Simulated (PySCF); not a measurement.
# Bi⁵⁷⁺, Bi⁵⁸⁺: ionisation energy in even-tempered 17s13p7d4f3g

Each state of bismuth is computed at each level; their differences give the ionisation energy. How far do the methods differ?

Program: PySCF 2.14.0. Level of theory: unrestricted determinants in a Gaussian basis, no spin-orbit coupling in the energies. These are calculated values, not measurements, unless marked.

## Step 1: Starting point

| Property | Result |
| --- | --- |
| Element | bismuth (Z = 83) |
| Basis | an uncontracted even-tempered set (17 s from 15 bohr⁻², ratio 2.5; 13 p from 20 bohr⁻², ratio 2.5; 7 d from 20 bohr⁻², ratio 2.5; 4 f from 78 bohr⁻², ratio 2.7; 3 g from 120 bohr⁻², ratio 2.7) |
| Hamiltonian | scalar relativity by spin-free X2C-1e |
| State 1 | Bi⁵⁷⁺: [Ar] 3d8, high-spin 3F determinant |
| State 2 | Bi⁵⁸⁺: [Ar] 3d7, high-spin 4F determinant |
| Methods | UHF, LDA, PBE, PBE0, r2SCAN, BLYP, r2SCAN0, MP2 |
| Core shells frozen in the correlated runs | outer shells: [Ne] (for Bi⁵⁷⁺) |

The outer shells:

Bi57+ [Ar] 3d8
```
[Ar] core
3d [↑↓][↑↓][↑↓][↑ ][↑ ]
```

Bi58+ [Ar] 3d7
```
[Ar] core
3d [↑↓][↑↓][↑ ][↑ ][↑ ]
```

One driver process ran all states and methods and kept the integrals in memory. Each run is shown as a PySCF script that sums up its settings (the driver passes frozen orbitals as a list and adds second-order terms of double hybrids); the logs are those of the runs themselves. The driver starts from symmetry-adapted Hartree-Fock orbitals, holds the occupation by maximum overlap and uses a logarithmic radial grid for functionals, so a plain start would take other cycles.

The integrals over 146 functions and the set-up took 1 s of CPU time.

## Step 2: Bi⁵⁷⁺, method by method

**UHF**

Contents of input.py:

```python
from pyscf import gto, scf, dft, mp, cc
mol = gto.M(atom="Bi 0 0 0", charge=57, spin=2, symmetry="D2h",
            basis=gto.etbs([(0, 17, 15, 2.5), (1, 13, 20, 2.5), (2, 7, 20, 2.5), (3, 4, 78, 2.7), (4, 3, 120, 2.7)]),
            nucmod="G")
mf = scf.UHF(mol).sfx2c1e()
mf.irrep_nelec = {'Ag': (5, 3), 'B1g': (1, 1), 'B2g': (1, 1), 'B3g': (1, 1), 'B1u': (2, 2), 'B2u': (2, 2), 'B3u': (2, 2)}
mf.kernel()
```

Log:

```text
damping factor = 0
level_shift factor = 0
DIIS = <class 'pyscf.scf.diis.CDIIS'>
diis_start_cycle = 1
diis_space = 10
diis_damp = 0
SCF conv_tol = 1e-09
SCF conv_tol_grad = None
number electrons alpha = 14  beta = 12
cycle= 1 E= -18694.0866015132  delta_E= -0.0107  |g|= 0.0492  |ddm|= 0.00748
cycle= 2 E= -18694.0866110661  delta_E= -9.55e-06  |g|= 0.00157  |ddm|= 0.000255
cycle= 3 E= -18694.0866110765  delta_E= -1.04e-08  |g|= 8.37e-06  |ddm|= 9.09e-06
cycle= 4 E= -18694.0866110764  delta_E= 5.09e-11  |g|= 4.22e-07  |ddm|= 7.74e-08
converged SCF energy = -18694.0866110764  <S^2> = 2.0000876  2S+1 = 3.0000584
```

It used 12 s of CPU time after the integrals (shared host).

The occupied shells:

```
shell  electrons  mean orbital energy (eV)  spread (eV)  rms radius (bohr)
 1s α          1                  -94637.2            0             0.0178
 1s β          1                  -94636.8            0             0.0178
 2s α          1                  -20032.1            0             0.0715
 2s β          1                  -20012.3            0             0.0715
 2p α          3                  -17728.7            0             0.0660
 2p β          3                  -17707.8            0             0.0660
 3s α          1                   -7309.7            0              0.178
 3s β          1                   -7284.7            0              0.178
 3p α          3                   -6631.0            0              0.179
 3p β          3                   -6600.9            0              0.179
 3d α          5                   -5964.2        8.930              0.162
 3d β          3                   -5947.7            0              0.162
```

⟨S²⟩ = 2.000, ⟨L²⟩ = 12.00.

Spin-orbit constants on these orbitals (cm⁻¹; bare nucleus, screened nucleus, mean field): 3d 437100, 384400, 378700. To first order in LS coupling the lowest level has J = 4 and lies 70.4 eV below the centre of the term.

Spin-orbit coupling is strong in this species (close to jj coupling), so the high-spin LS determinant is a model state, not a physical level.

**LDA**

input.py differs from the last one in:

```diff
@@ -4,3 +4,3 @@
             nucmod="G")
-mf = scf.UHF(mol).sfx2c1e()
+mf = dft.UKS(mol, xc="LDA,VWN").sfx2c1e()
 mf.irrep_nelec = {'Ag': (5, 3), 'B1g': (1, 1), 'B2g': (1, 1), 'B3g': (1, 1), 'B1u': (2, 2), 'B2u': (2, 2), 'B3u': (2, 2)}
```

Log:

```text
damping factor = 0
level_shift factor = 0
DIIS = <class 'pyscf.scf.diis.CDIIS'>
diis_start_cycle = 1
diis_space = 10
diis_damp = 0
SCF conv_tol = 1e-09
SCF conv_tol_grad = None
number electrons alpha = 14  beta = 12
XC functionals = LDA,VWN
    P. A. M. Dirac.,  Math. Proc. Cambridge Philos. Soc. 26, 376 (1930)
    F. Bloch.,  Z. Phys. 57, 545 (1929)
    S. H. Vosko, L. Wilk, and M. Nusair.,  Can. J. Phys. 58, 1200 (1980)
cycle= 1 E= -18682.8763896137  delta_E= -0.028  |g|= 0.0915  |ddm|= 0.0371
cycle= 2 E= -18682.8764010139  delta_E= -1.14e-05  |g|= 0.0083  |ddm|= 0.000691
cycle= 3 E= -18682.8764012464  delta_E= -2.32e-07  |g|= 0.000527  |ddm|= 9.13e-05
cycle= 4 E= -18682.8764012476  delta_E= -1.2e-09  |g|= 4.47e-06  |ddm|= 6.25e-06
cycle= 5 E= -18682.8764012476  delta_E= -2.91e-11  |g|= 2.49e-08  |ddm|= 6.16e-08
converged SCF energy = -18682.8764012476  <S^2> = 2.0000112  2S+1 = 3.0000075
```

CPU time 0.94 s on a shared host, the integrals not counted.

**PBE**

input.py differs from the last one in:

```diff
@@ -4,3 +4,3 @@
             nucmod="G")
-mf = dft.UKS(mol, xc="LDA,VWN").sfx2c1e()
+mf = dft.UKS(mol, xc="PBE").sfx2c1e()
 mf.irrep_nelec = {'Ag': (5, 3), 'B1g': (1, 1), 'B2g': (1, 1), 'B3g': (1, 1), 'B1u': (2, 2), 'B2u': (2, 2), 'B3u': (2, 2)}
```

Log:

```text
damping factor = 0
level_shift factor = 0
DIIS = <class 'pyscf.scf.diis.CDIIS'>
diis_start_cycle = 1
diis_space = 10
diis_damp = 0
SCF conv_tol = 1e-09
SCF conv_tol_grad = None
number electrons alpha = 14  beta = 12
XC functionals = PBE
    J. P. Perdew, K. Burke, and M. Ernzerhof.,  Phys. Rev. Lett. 77, 3865 (1996)
    J. P. Perdew, K. Burke, and M. Ernzerhof.,  Phys. Rev. Lett. 78, 1396 (1997)
    J. P. Perdew, K. Burke, and M. Ernzerhof.,  Phys. Rev. Lett. 77, 3865 (1996)
    J. P. Perdew, K. Burke, and M. Ernzerhof.,  Phys. Rev. Lett. 78, 1396 (1997)
cycle= 1 E= -18696.4680008256  delta_E= -0.0226  |g|= 0.023  |ddm|= 0.0283
cycle= 2 E= -18696.4680015336  delta_E= -7.08e-07  |g|= 0.00109  |ddm|= 0.000242
cycle= 3 E= -18696.4680015399  delta_E= -6.25e-09  |g|= 0.000164  |ddm|= 1.69e-05
cycle= 4 E= -18696.46800154  delta_E= -1.35e-10  |g|= 1.38e-06  |ddm|= 1.92e-06
converged SCF energy = -18696.46800154  <S^2> = 2.0000178  2S+1 = 3.0000119
```

CPU time 1.1 s on a shared host, the integrals not counted.

**PBE0**

input.py differs from the last one in:

```diff
@@ -4,3 +4,3 @@
             nucmod="G")
-mf = dft.UKS(mol, xc="PBE").sfx2c1e()
+mf = dft.UKS(mol, xc="PBE0").sfx2c1e()
 mf.irrep_nelec = {'Ag': (5, 3), 'B1g': (1, 1), 'B2g': (1, 1), 'B3g': (1, 1), 'B1u': (2, 2), 'B2u': (2, 2), 'B3u': (2, 2)}
```

Log:

```text
damping factor = 0
level_shift factor = 0
DIIS = <class 'pyscf.scf.diis.CDIIS'>
diis_start_cycle = 1
diis_space = 10
diis_damp = 0
SCF conv_tol = 1e-09
SCF conv_tol_grad = None
number electrons alpha = 14  beta = 12
XC functionals = PBE0
    C. Adamo and V. Barone.,  J. Chem. Phys. 110, 6158 (1999)
    M. Ernzerhof and G. E. Scuseria.,  J. Chem. Phys. 110, 5029 (1999)
cycle= 1 E= -18696.2349548567  delta_E= -0.0144  |g|= 0.023  |ddm|= 0.0207
cycle= 2 E= -18696.2349557897  delta_E= -9.33e-07  |g|= 0.000583  |ddm|= 0.000133
cycle= 3 E= -18696.2349557913  delta_E= -1.55e-09  |g|= 7.85e-05  |ddm|= 8.89e-06
cycle= 4 E= -18696.2349557913  delta_E= -5.82e-11  |g|= 2.18e-06  |ddm|= 9.44e-07
converged SCF energy = -18696.2349557913  <S^2> = 2.0000297  2S+1 = 3.0000198
```

CPU time 3 s on a shared host, the integrals not counted.

**r2SCAN**

input.py differs from the last one in:

```diff
@@ -4,3 +4,3 @@
             nucmod="G")
-mf = dft.UKS(mol, xc="PBE0").sfx2c1e()
+mf = dft.UKS(mol, xc="R2SCAN").sfx2c1e()
 mf.irrep_nelec = {'Ag': (5, 3), 'B1g': (1, 1), 'B2g': (1, 1), 'B3g': (1, 1), 'B1u': (2, 2), 'B2u': (2, 2), 'B3u': (2, 2)}
```

Log:

```text
damping factor = 0
level_shift factor = 0
DIIS = <class 'pyscf.scf.diis.CDIIS'>
diis_start_cycle = 1
diis_space = 10
diis_damp = 0
SCF conv_tol = 1e-09
SCF conv_tol_grad = None
number electrons alpha = 14  beta = 12
XC functionals = R2SCAN
    J. W. Furness, A. D. Kaplan, J. Ning, J. P. Perdew, and J. Sun.,  J. Phys. Chem. Lett. 11, 8208-8215 (2020)
    J. W. Furness, A. D. Kaplan, J. Ning, J. P. Perdew, and J. Sun.,  J. Phys. Chem. Lett. 11, 9248-9248 (2020)
    J. W. Furness, A. D. Kaplan, J. Ning, J. P. Perdew, and J. Sun.,  J. Phys. Chem. Lett. 11, 8208-8215 (2020)
    J. W. Furness, A. D. Kaplan, J. Ning, J. P. Perdew, and J. Sun.,  J. Phys. Chem. Lett. 11, 9248-9248 (2020)
cycle= 1 E= -18696.843582646  delta_E= -0.0151  |g|= 0.0305  |ddm|= 0.0167
cycle= 2 E= -18696.8435838616  delta_E= -1.22e-06  |g|= 0.000592  |ddm|= 0.000128
cycle= 3 E= -18696.843583862  delta_E= -4.55e-10  |g|= 1.61e-05  |ddm|= 2.9e-06
converged SCF energy = -18696.843583862  <S^2> = 2.0000419  2S+1 = 3.0000279
```

CPU time 1.8 s on a shared host, the integrals not counted.

**BLYP**

input.py differs from the last one in:

```diff
@@ -4,3 +4,3 @@
             nucmod="G")
-mf = dft.UKS(mol, xc="R2SCAN").sfx2c1e()
+mf = dft.UKS(mol, xc="BLYP").sfx2c1e()
 mf.irrep_nelec = {'Ag': (5, 3), 'B1g': (1, 1), 'B2g': (1, 1), 'B3g': (1, 1), 'B1u': (2, 2), 'B2u': (2, 2), 'B3u': (2, 2)}
```

Log:

```text
damping factor = 0
level_shift factor = 0
DIIS = <class 'pyscf.scf.diis.CDIIS'>
diis_start_cycle = 1
diis_space = 10
diis_damp = 0
SCF conv_tol = 1e-09
SCF conv_tol_grad = None
number electrons alpha = 14  beta = 12
XC functionals = BLYP
    A. D. Becke.,  Phys. Rev. A 38, 3098 (1988)
    C. Lee, W. Yang, and R. G. Parr.,  Phys. Rev. B 37, 785 (1988)
    B. Miehlich, A. Savin, H. Stoll, and H. Preuss.,  Chem. Phys. Lett. 157, 200 (1989)
cycle= 1 E= -18697.88150477  delta_E= -0.0239  |g|= 0.0287  |ddm|= 0.0287
cycle= 2 E= -18697.8815055516  delta_E= -7.82e-07  |g|= 0.00151  |ddm|= 0.00024
cycle= 3 E= -18697.881505557  delta_E= -5.44e-09  |g|= 0.000125  |ddm|= 1.38e-05
cycle= 4 E= -18697.8815055571  delta_E= -5.46e-11  |g|= 3.97e-06  |ddm|= 1.46e-06
converged SCF energy = -18697.8815055571  <S^2> = 2.0000173  2S+1 = 3.0000115
```

It used 1.1 s of CPU time after the integrals (shared host).

**r2SCAN0**

input.py differs from the last one in:

```diff
@@ -4,3 +4,3 @@
             nucmod="G")
-mf = dft.UKS(mol, xc="BLYP").sfx2c1e()
+mf = dft.UKS(mol, xc="HYB_MGGA_XC_R2SCAN0").sfx2c1e()
 mf.irrep_nelec = {'Ag': (5, 3), 'B1g': (1, 1), 'B2g': (1, 1), 'B3g': (1, 1), 'B1u': (2, 2), 'B2u': (2, 2), 'B3u': (2, 2)}
```

Log:

```text
damping factor = 0
level_shift factor = 0
DIIS = <class 'pyscf.scf.diis.CDIIS'>
diis_start_cycle = 1
diis_space = 10
diis_damp = 0
SCF conv_tol = 1e-09
SCF conv_tol_grad = None
number electrons alpha = 14  beta = 12
XC functionals = HYB_MGGA_XC_R2SCAN0
    M. Bursch, H. Neugebauer, S. Ehlert, and S. Grimme.,  J. Chem. Phys. 156, 134105 (2022)
cycle= 1 E= -18696.5198633005  delta_E= -0.0116  |g|= 0.0303  |ddm|= 0.013
cycle= 2 E= -18696.5198653865  delta_E= -2.09e-06  |g|= 0.000625  |ddm|= 0.000178
cycle= 3 E= -18696.5198653874  delta_E= -8.44e-10  |g|= 2.43e-05  |ddm|= 3.32e-06
converged SCF energy = -18696.5198653874  <S^2> = 2.000051  2S+1 = 3.000034
```

CPU time 3.4 s on a shared host, the integrals not counted.

**MP2 (outer shells)**

input.py differs from the last one in:

```diff
@@ -4,4 +4,5 @@
             nucmod="G")
-mf = dft.UKS(mol, xc="HYB_MGGA_XC_R2SCAN0").sfx2c1e()
+mf = scf.UHF(mol).sfx2c1e()
 mf.irrep_nelec = {'Ag': (5, 3), 'B1g': (1, 1), 'B2g': (1, 1), 'B3g': (1, 1), 'B1u': (2, 2), 'B2u': (2, 2), 'B3u': (2, 2)}
 mf.kernel()
+mp.UMP2(mf, frozen=5).kernel()
```

No log was kept for this step.

It used 2.1 s of CPU time after the integrals (shared host).

With 16 electrons correlated, the MP2 correlation energy is -0.65906 hartree (-0.21338 same spin, -0.44569 opposite spin); the SCS form gives -0.60595. Largest pairs of shells: 3d-3d -0.2538, 3p-3d -0.2424, 3p-3p -0.0706, 3s-3d -0.0489, 3s-3p -0.0378.

Radial density 4πr²ρ of Bi⁵⁷⁺ at UHF, without picture-change correction:

```
r (bohr)  density  spin density
0.000365     6.08         0.000
0.000613     11.9         0.000
 0.00103     22.5         0.000
 0.00174     40.6        -0.001
 0.00292     68.1        -0.001
 0.00491      101        -0.001
 0.00826      121        -0.001
  0.0139      111         0.008
  0.0234      103         0.121
  0.0393      144         1.092
  0.0661      129         5.861
   0.111      108        13.960
   0.187     85.9         8.829
   0.315     6.33         0.611
   0.529   0.0199         0.002
```

[end of part 1 of 2]
